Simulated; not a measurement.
**Ir²⁺ in [Xe] 4f14 5d7: an all-electron calculation**

Aim: the levels, the sizes of the orbitals and the parts of the energy of the iridium ion Ir2+.

Method: non-relativistic Kohn-Sham, r2SCAN, spin-polarised, spherical densities, point nucleus; open shells are filled with parallel spins first. Code: a radial shooting solver on a logarithmic mesh, Libxc functionals.

### 1 What is computed

* element: iridium (Z = 77)
* charge: +2
* electrons: 75
* configuration: [Xe] 4f14 5d7

The outer shells:

Ir²⁺
```
[Xe] core
4f [↑↓][↑↓][↑↓][↑↓][↑↓][↑↓][↑↓]
5d [↑↓][↑↓][↑ ][↑ ][↑ ]
```

In the logs a row gives level, spin channel, occupation and eigenvalue; Etot, Ekin, Encl (electron-nucleus), Eh (Hartree) and Exc are energies, all in hartree; err is the last residual, it the number of iterations.

### 2 Self-consistent calculation

The run's settings:

```text
Z 77
configuration [Xe] 4f14 5d7 6s0 6p0 5f0 6d0
relativity non-relativistic
functional r2scan,r2scan
spin polarised
nucleus point
```

The program printed:

```text
1s      1   1.0000       -2549.19628465
2s      1   1.0000        -424.44149876
2p      1   3.0000        -407.41065315
3s      1   1.0000         -99.23155612
3p      1   3.0000         -91.26738761
3d      1   5.0000         -76.44518695
4s      1   1.0000         -21.30537796
4p      1   3.0000         -17.88220585
4d      1   5.0000         -11.62750396
4f      1   7.0000          -3.36181524
5s      1   1.0000          -3.61992229
5p      1   3.0000          -2.57263418
5d      1   5.0000          -0.96804792
6s      1   0.0000          -0.68320557
6p      1   0.0000          -0.47377466
5f      1   0.0000          -0.14057586
6d      1   0.0000          -0.23259960
1s      2   1.0000       -2549.19660577
2s      2   1.0000        -424.42895024
2p      2   3.0000        -407.40169929
3s      2   1.0000         -99.22980016
3p      2   3.0000         -91.26493450
3d      2   5.0000         -76.43823265
4s      2   1.0000         -21.29883915
4p      2   3.0000         -17.87476948
4d      2   5.0000         -11.61760334
4f      2   7.0000          -3.34747321
5s      2   1.0000          -3.54003614
5p      2   3.0000          -2.48518894
5d      2   2.0000          -0.87345217
6s      2   0.0000          -0.63500264
6p      2   0.0000          -0.44671108
5f      2   0.0000          -0.13755266
6d      2   0.0000          -0.22616482
Etot -16809.52668997564
Ekin 16805.370127633865
Encl -39983.624965546594
Eh 6696.466861565463
Exc -327.73871362837326
err 3.0589912382568293e-06
it 12
```

### 3 Orbitals and density

Sizes of the orbitals, from the radial functions (bohr):

| level | occupation | energy (eV) | <r> | outermost maximum (interpolated) | 90 % within | nodes |
| --- | --- | --- | --- | --- | --- | --- |
| 1s down | 1 | -69367 | 0.01967 | 0.0131 | 0.0350 | 0 |
| 1s up | 1 | -69367 | 0.01967 | 0.0131 | 0.0350 | 0 |
| 2s up | 1 | -11549.6 | 0.08293 | 0.0710 | 0.127 | 1 |
| 2s down | 1 | -11549.3 | 0.08293 | 0.0710 | 0.127 | 1 |
| 2p up | 3 | -11086.2 | 0.07013 | 0.0551 | 0.113 | 0 |
| 2p down | 3 | -11086.0 | 0.07012 | 0.0551 | 0.113 | 0 |
| 3s up | 1 | -2700.2 | 0.2096 | 0.194 | 0.306 | 2 |
| 3s down | 1 | -2700.2 | 0.2096 | 0.194 | 0.306 | 2 |
| 3p up | 3 | -2483.5 | 0.2000 | 0.183 | 0.298 | 1 |
| 3p down | 3 | -2483.4 | 0.2000 | 0.183 | 0.298 | 1 |
| 3d up | 5 | -2080.2 | 0.1751 | 0.144 | 0.271 | 0 |
| 3d down | 5 | -2080.0 | 0.1751 | 0.144 | 0.271 | 0 |
| 4s up | 1 | -579.75 | 0.4637 | 0.435 | 0.663 | 3 |
| 4s down | 1 | -579.57 | 0.4637 | 0.435 | 0.663 | 3 |
| 4p up | 3 | -486.60 | 0.4692 | 0.435 | 0.679 | 2 |
| 4p down | 3 | -486.40 | 0.4692 | 0.435 | 0.679 | 2 |
| 4d up | 5 | -316.40 | 0.4808 | 0.429 | 0.717 | 1 |
| 4d down | 5 | -316.13 | 0.4807 | 0.429 | 0.716 | 1 |
| 5s up | 1 | -98.503 | 1.083 | 0.982 | 1.55 | 4 |
| 5s down | 1 | -96.329 | 1.078 | 0.978 | 1.54 | 4 |
| 4f up | 7 | -91.480 | 0.5220 | 0.391 | 0.842 | 0 |
| 4f down | 7 | -91.089 | 0.5204 | 0.391 | 0.838 | 0 |
| 5p up | 3 | -70.005 | 1.183 | 1.05 | 1.72 | 3 |
| 5p down | 3 | -67.625 | 1.177 | 1.04 | 1.71 | 3 |
| 5d up | 5 | -26.342 | 1.577 | 1.28 | 2.41 | 2 |
| 5d down | 2 | -23.768 | 1.596 | 1.27 | 2.46 | 2 |
| 6s up | 0 | -18.591 | 2.776 | 2.47 | 4.00 | 5 |
| 6s down | 0 | -17.279 | 2.888 | 2.56 | 4.17 | 5 |
| 6p up | 0 | -12.892 | 3.339 | 2.94 | 4.85 | 4 |
| 6p down | 0 | -12.156 | 3.476 | 3.04 | 5.04 | 4 |

Radial density 4πr²ρ:

| r (bohr) | 4πr²ρ (e/bohr) |
| --- | --- |
| 0.000881 | 2.789 |
| 0.00139 | 6.419 |
| 0.00219 | 14.12 |
| 0.00346 | 28.93 |
| 0.00546 | 53.03 |
| 0.00855 | 81.41 |
| 0.0135 | 98.64 |
| 0.0213 | 92.88 |
| 0.0336 | 98.42 |
| 0.0530 | 134.5 |
| 0.0836 | 121.7 |
| 0.132 | 121.8 |
| 0.208 | 103.0 |
| 0.328 | 75.53 |
| 0.518 | 65.75 |
| 0.817 | 21.87 |
| 1.28 | 13.61 |
| 2.02 | 3.519 |
| 3.18 | 0.3275 |

Radial Coulomb (F) and exchange (G) integrals, eV:

| integral | shells | value |
| --- | --- | --- |
| F0 | 5d, 5d | 15.614 |
| F2 | 5d, 5d | 8.119 |
| F4 | 5d, 5d | 5.373 |
| F0 | 5d, 5p | 17.604 |
| F2 | 5d, 5p | 8.858 |
| G1 | 5d, 5p | 10.875 |
| G3 | 5d, 5p | 6.722 |
| F0 | 5d, 4f | 20.258 |
| F2 | 5d, 4f | 4.564 |
| F4 | 5d, 4f | 2.096 |

X-ray form factor f at sin θ/λ (1/Å): 0.05: 74.23, 0.15: 68.91, 0.25: 61.33, 0.4: 50.84, 0.6: 40.59, 1: 26.83, 1.5: 17.67.

### 4 Summary of results

```
                        quantity                     value
                    total energy       -16809.5267 hartree
exchange-correlation share of it                    1.95 %
                            −T/E                    0.9998
          highest occupied level       5d down, -23.768 eV
    most extended occupied level  5d down, <r> = 1.60 bohr
 radius at density 0.001 e/bohr³                 3.53 bohr
    maxima of the radial density                         4
         ionisation energy, NIST            28 (theory) eV
```

5 principal shells are occupied and 4 maxima appear in the radial density; where shells overlap, one shows as a shoulder or not at all. −T/E = 0.9998, near the virial value of 1. The top level binds by 23.768 eV, 85 % of the NIST ionisation energy of 28 eV; the potential of a semilocal functional falls off too fast, so its top eigenvalue is too shallow. Relativity is left out here, which matters for elements this heavy. Open shells are spherical and high-spin; term and fine-structure splittings are not resolved.

Time and hardware: the run behind this took 0.26 s on one thread (processor not recorded).
